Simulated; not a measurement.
# Ba2HN: response to strain, part 2 of 2

Aim: deform Ba2HN (zz strain of -2 %) and compute stress, forces and field gradients with LAPW, PAW and all-electron datasets made for the crystal.

DFT PBEsol; a database cell (COD). «Crystal datasets» are all-electron PAW datasets made for this crystal. The steps go on from the part before.

## Step 5: All-electron PAW on datasets made for the crystal

input.yaml

```yaml
crystal:
  lattice:
    - [2.0130003733, 1.1622063074, 6.69438]
    - [-2.0130003733, 1.1622063074, 6.69438]
    - [0.0, -2.3244126148, 6.69438]
  atoms:
    - { symbol: Ba, position: [0.24004, 0.24004, 0.24004] }
    - { symbol: Ba, position: [0.75996, 0.75996, 0.75996] }
    - { symbol: H, position: [0.0, 0.0, 0.0] }
    - { symbol: "N", position: [0.5, 0.5, 0.5] }
kpoints:
  mp_grid: { grid: [9, 9, 9] }
scf:
  occupations: { method: fermi_dirac, width: 0.01 }
hamiltonian:
  xc: pbesol
  pseudopotentials: { kind: all_electron, datasets: crystal }
output:
  forces: true
  stress: true
  eigenvalues: true
  efg: { contact_densities: true }
```

Launch:

```console
$ dft run input.yaml --threads 1 --pin off --max-ram 4096MiB --backend cpu --events-out ev --progress --plain --runs-dir out
```

What it wrote:

```text
basis.fft_grid_basis auto: the FFT boxes are laid along the combinations [[1, 0, -1], [0, 1, -1], [0, 0, 1]] of the cell's own vectors, 4.026, 4.026 and 7.086 Å long. The dense box has 24×24×40 points. Along the cell's own vectors, as sized, it would have 40×40×40, 2.78 times as many. Of the 12 symmetry operations that the crystal satisfies within crystal.symmetry.tolerance (time reversal apart; of a slab, those that keep its plane) the dense box along the cell's own vectors carries 12, and the one as laid loses 8 of those. basis.fft_grid_basis: typed keeps the cell's own vectors: state it where this run's energies or levels are differenced outside the engine with another run's, or held beside a run that keeps those vectors.
hamiltonian.pseudopotentials.datasets: crystal makes datasets for this crystal and solves the spheres of its atoms anew in each pass: cutoff 280.0 eV, the density's 1120.0 eV; for an error of 0.50 meV an atom under PBE, 2.0 meV for the cell; an energy difference from a run of another recipe may be off by several times the error for the cell, under r2SCAN by more, where some 0.1 meV an atom stays at smaller errors; H in spheres of 1.376 Å, 1 of its electrons in bands; N in spheres of 1.376 Å, 5 of its electrons in bands; Ba in spheres of 1.376 Å, 10 of its electrons in bands
Ba: output.efg is read without spin–orbit coupling, which moves field gradients at and beside such atoms by some per cent and up to a factor of two; PAW files take it under magnetization.noncollinear and magnetization.spin_orbit
Engine: dft
Pseudopotentials: kind: all_electron
Pseudopotential: Ba, paw, valence charge 10, recommended cutoff 280 eV (normal), Koelling and Harmon's equation, gaussian nucleus
Pseudopotential: H, paw, valence charge 1, recommended cutoff 280 eV (normal), Koelling and Harmon's equation, gaussian nucleus
Pseudopotential: N, paw, valence charge 5, recommended cutoff 280 eV (normal), Koelling and Harmon's equation, gaussian nucleus
Functional definition: PBEsol
  exchange = pbesol_x
  correlation = pbesol_c
Crystal: 4 atoms, lattice volume = 93.970 Å³
Basis set: ecut = 280 eV, 1021 PW (Γ), FFT grids on a1−a3, a2−a3, a3, exchange–correlation on 48×48×80 points (8 copies of the dense FFT grid, shifted against one another)
Bands: 17, of which v1, the nominal top of the filled ones, is band 13 counted from 1 (12 counted from 0)
Symmetry: 12 space group operations
Space group: R-3m (ITA 166), of the structure as read, at distance tolerance 4.5e-5 Å
k-points: 85 of 729
Non-local potential: Ba, projectors of the file, l = 0: 2, l = 1: 2, l = 2: 2, l = 3: 2
Non-local potential: H, projectors of the file, l = 0: 2, l = 1: 1
Non-local potential: N, projectors of the file, l = 0: 2, l = 1: 2
PAW form: soft (Blöchl's): semilocal exchange-correlation on the pseudo side does not see the compensation charge
PAW one-centre angular grid: Ba, 194 points (default); XC on its mesh's 1851 points in the sphere
PAW one-centre angular grid: H, 110 points (default); XC on its mesh's 2265 points in the sphere
PAW one-centre angular grid: N, 110 points (default); XC on its mesh's 2063 points in the sphere
Initial density: superposition of atomic densities (neutral atoms: chi_scale 0, normalization atom)
Initial wavefunctions: pseudopotential atomic-orbital guess
Functional: x = pbesol(κ = 0.804, μ = 0.12345679012345678), c = pbesol(β = 0.046)
iter 1 solved again at ethr=8.06e-2 eV; its pass at ethr=1.00e-1 eV (dr2=2.10e1 eV) is discarded
SCF iter   1: F=—  HF=-444077.989346 eV  |F-HF|=—  |Δ(HF+E_count)|=         —  Δρ=1.04e-1  dr2=2.11e1  ethr=8.06e-2  ⟨swp⟩=2.1  Hψ=8152  notcnv=0
preconditioner: auto → Resta (q_TF=auto, 2.202 Å⁻¹)  ε∞=3.3  [insulator: Δε(μ)=2.901 eV  Ē_g=11.893 eV  σ=0.010 eV  W_gap=1.00  n_scr=22 (ndim 8)  ℏωp=18.0 eV  f_vac=0.000  D(μ)=0.00/eV (n_scr^D=0)  ε∞_Penn≈3.3]
SCF iter   2: F=—  HF=-444074.435377 eV  |F-HF|=—  |Δ(HF+E_count)|=    3.55e0  Δρ=6.67e-2  dr2=4.18e0  ethr=8.06e-2  ⟨swp⟩=4.2  Hψ=3872  notcnv=0  defer=6
SCF iter   3: F=—  HF=-444073.502020 eV  |F-HF|=—  |Δ(HF+E_count)|=   9.33e-1  Δρ=1.93e-2  dr2=8.89e-1  ethr=1.61e-2  ⟨swp⟩=4.1  Hψ=3683  notcnv=0  defer=7
SCF iter   4: F=—  HF=-444073.347484 eV  |F-HF|=—  |Δ(HF+E_count)|=   1.55e-1  Δρ=1.17e-2  dr2=2.45e-1  ethr=3.42e-3  ⟨swp⟩=4.5  Hψ=3752  notcnv=0  defer=28
SCF iter   5: F=—  HF=-444073.322634 eV  |F-HF|=—  |Δ(HF+E_count)|=   2.48e-2  Δρ=5.42e-3  dr2=5.11e-2  ethr=9.42e-4  ⟨swp⟩=3.3  Hψ=3565  notcnv=0  defer=22
iter 6 solved again at ethr=1.07e-5 eV; its pass at ethr=1.97e-4 eV (dr2=2.77e-3 eV) is discarded
SCF iter   6: F=—  HF=-444073.320214 eV  |F-HF|=—  |Δ(HF+E_count)|=   2.42e-3  Δρ=1.07e-3  dr2=2.88e-3  ethr=1.07e-5  ⟨swp⟩=4.2  Hψ=7846  notcnv=0  defer=59
SCF iter   7: F=—  HF=-444073.319883 eV  |F-HF|=—  |Δ(HF+E_count)|=   3.31e-4  Δρ=2.91e-4  dr2=1.46e-4  ethr=1.07e-5  ⟨swp⟩=3.6  Hψ=3434  notcnv=0  defer=36
SCF iter   8: F=—  HF=-444073.319897 eV  |F-HF|=—  |Δ(HF+E_count)|=   1.42e-5  Δρ=7.32e-5  dr2=5.67e-6  ethr=5.60e-7  ⟨swp⟩=4.3  Hψ=4067  notcnv=0  defer=30
SCF iter   9: F=—  HF=-444073.319900 eV  |F-HF|=—  |Δ(HF+E_count)|=   2.77e-6  Δρ=4.49e-5  dr2=3.43e-6  ethr=2.18e-8  ⟨swp⟩=4.1  Hψ=3396  notcnv=0  defer=19
iter 10 closing phase opened: the close's accurate solve read dr2=1.05e-7 eV against 1.00e-7 eV; the close is withheld, and while its budget lasts the loop goes on, solving accurately
SCF iter  10: F=-444073.319899 eV  HF=-444073.319900 eV  |F-HF|=7.00e-8  |Δ(HF+E_count)|=   7.64e-8  Δρ=7.56e-6  dr2=9.57e-8  ethr=1.32e-8  ⟨swp⟩=4.2  Hψ=10426  notcnv=0  defer=16
SCF iter  11: F=—  HF=-444073.319900 eV  |F-HF|=—  |Δ(HF+E_count)|=   2.28e-8  Δρ=7.71e-6  dr2=1.05e-7  ethr=1.00e-12  ⟨swp⟩=1.6  Hψ=1547  notcnv=0
SCF iter  12: F=-444073.319900 eV  HF=-444073.319900 eV  |F-HF|=1.05e-9  |Δ(HF+E_count)|=   8.03e-9  Δρ=1.31e-6  dr2=2.64e-9  ethr=1.00e-12  ⟨swp⟩=6.3  Hψ=5597  notcnv=0
SCF 1 converged in 12 iterations: F = -444073.319904 eV  dr2 = 2.64e-9
  Residual-converged pass: the last iteration was solved by the pass's rule, and is the pass (adopted: true)  max |occ|·‖R‖ = 6.6e-6 eV (tolerance 6.7e-6 eV)  dr2=2.64e-9  dr2_onsite=8.10e-10
SCF converged after 12 iterations
Free energy (F): -444073.319904 eV
Harris-Foulkes:  -444073.319904 eV  (|F-HF|=1.05e-9)
Internal energy: -444073.319904 eV  (E = F + TS)
E sigma→0 (E₀):  -444073.319904 eV
Past the cutoff: the bands carry plane waves up to 1.75 times it, of which those up to 1.5 times it add -0.000090 eV an atom, each by itself; the spheres take 0.000027 eV an atom off the energy for waves past 1.75 times it
By the cutoff:   a pressure is off by up to 0.004 GPa (1.2 times the spheres' own share and the shells' term, over an atom's volume, and 0.004 GPa: a bound that held against runs at twice the plane waves)
Past the cutoffs: a stress includes 0.0004 GPa for waves and charges beyond them, in addition to the slope of what the spheres take
In the spheres:  the bands' charges fall short by 1.3e-6 e at most (sound up to 1e-3)
Fermi energy:    10.840378 eV
--- Per-component energies (eV) ---
  The terms above E_closure are by the made datasets' own strengths, without shells solved beside the bands.
--- Forces (eV/Å), atoms counted from 1 ---
  atom   1  Ba     0.00000000     0.00000000    -0.01867970
  atom   2  Ba     0.00000000    -0.00000000     0.01867970
  atom   3  H     -0.00000000    -0.00000000    -0.00000000
  atom   4  N      0.00000000     0.00000000     0.00000000
  max |Σ_I F_I| component: 1.84e-30 eV/Å
--- Stress (GPa, compression-positive) ---
       -1.481148       0.000000       0.000000
        0.000000      -1.481148       0.000000
        0.000000       0.000000       0.079517
  P = ⅓ Tr σ = -0.9609 GPa (-9.609 kbar)
--- PAW observables at the nuclei: V_zz in 10²¹ V/m², potentials from the cell's mean, atoms counted from 1 ---
  atom   1  Ba V_zz =    +4.878827   η = 0.0000   by run symmetry: allowed
            electrostatic potential = -9621.443002 V   contact ρ = 2062273.093970 e/Å³
  atom   2  Ba V_zz =    +4.878827   η = 0.0000   by run symmetry: allowed
            electrostatic potential = -9621.443002 V   contact ρ = 2062273.093970 e/Å³
  atom   3  H  V_zz =    +0.026429   η = 0.0000   by run symmetry: allowed
            electrostatic potential = -45.188960 V   contact ρ = 2.507992 e/Å³
  atom   4  N  V_zz =    +0.256346   η = 0.0000   by run symmetry: allowed
            electrostatic potential = -516.765389 V   contact ρ = 1407.502169 e/Å³
--- Band table (eV; the first three rows and the last of 85) ---
  k-point 0: bands = ["-16.5518", "-16.3476", "-3.1288", "-1.3250", "-1.3250", "-1.1898", "-1.1754", "-1.1754", "0.3959", "7.4431", "8.7239", "9.5451", "9.5451", "13.4590", "13.7576"]
  k-point 1: bands = ["-16.5332", "-16.3406", "-3.0868", "-1.4960", "-1.3703", "-1.3663", "-1.1920", "-1.1910", "0.5161", "7.4131", "8.9289", "9.6097", "9.7298", "13.0213", "13.5710"]
  k-point 2: bands = ["-16.4838", "-16.3245", "-3.0103", "-1.8772", "-1.6658", "-1.4623", "-1.2429", "-1.2396", "0.6443", "7.5184", "9.3313", "9.7516", "9.8944", "12.4860", "13.0282"]
  k-point 84: bands = ["-16.5071", "-16.3684", "-2.9186", "-1.6766", "-1.3971", "-1.3584", "-1.2840", "-1.2006", "0.6319", "7.4693", "9.4098", "9.5399", "9.6273", "12.3246", "12.7941"]
```

Run time: 41 s. Hardware: 1 thread of Arm Neoverse V1, shared host; peak memory 0.86 GiB.

Read from it: pressure -0.96 GPa; gap on the k mesh 1.04 eV (an odd mesh misses the zone boundary); largest force 0.019 eV/Å; Vzz Ba1 4.88 (η = 0.00), H3 0.03 (η = 0.00), N4 0.26 (η = 0.00) (10²¹ V/m²).

## Step 6: Side by side

Stress (GPa, compression positive):

```
          method     xx     yy    zz    yz    xz    xy
            LAPW  -1.48  -1.48  0.08  0.00  0.00  0.00
             PAW  -1.49  -1.49  0.07  0.00  0.00  0.00
crystal datasets  -1.48  -1.48  0.08  0.00  0.00  0.00
```

Forces (eV/Å):

```
atom  LAPW x  LAPW y  LAPW z  PAW x  PAW y   PAW z  crystal datasets x  crystal datasets y  crystal datasets z
 Ba1   0.000   0.000  -0.018  0.000  0.000  -0.020               0.000               0.000              -0.019
 Ba2   0.000   0.000   0.018  0.000  0.000   0.020               0.000               0.000               0.019
  H3   0.000   0.000   0.000  0.000  0.000   0.000               0.000               0.000               0.000
  N4   0.000   0.000   0.000  0.000  0.000   0.000               0.000               0.000               0.000
```

| method | pressure (GPa) | gap on the k mesh (eV) | largest force (eV/Å) | Vzz Ba1 (10²¹ V/m²) | Vzz H3 (10²¹ V/m²) | Vzz N4 (10²¹ V/m²) | SCF cycles, by the record's count |
| --- | --- | --- | --- | --- | --- | --- | --- |
| LAPW | -0.96 | 1.04 | 0.018 | – | – | – | 11 |
| PAW | -0.97 | 1.04 | 0.020 | 4.86 | 0.03 | 0.26 | 7 |
| crystal datasets | -0.96 | 1.04 | 0.019 | 4.88 | 0.03 | 0.26 | 12 |

## Step 7: Results

What follows sums up all 2 parts.

| quantity | value |
| --- | --- |
| pressure | LAPW -0.96, PAW -0.97, crystal datasets -0.96 GPa |
| largest shear or deviatoric stress (LAPW) | 1.04 GPa |

What this shows: The largest part of the stress beyond the pressure is 1.04 GPa in size, in the zz component; the atoms are carried along and not relaxed. No run of the undeformed cell stands beside it, so pressure and stress hold what the given cell had before the change, as far as its symmetry allows. PAW: stress within 0.01 GPa of LAPW. Crystal datasets: stress within 0.01 GPa of LAPW. Spin-orbit coupling is left out, though the cell holds Ba; in elements this heavy it can shift bands and gaps by tenths of an eV.

These are semilocal Kohn-Sham gaps, which aren't the measured quantity. Such gaps usually fall short of the measured ones.
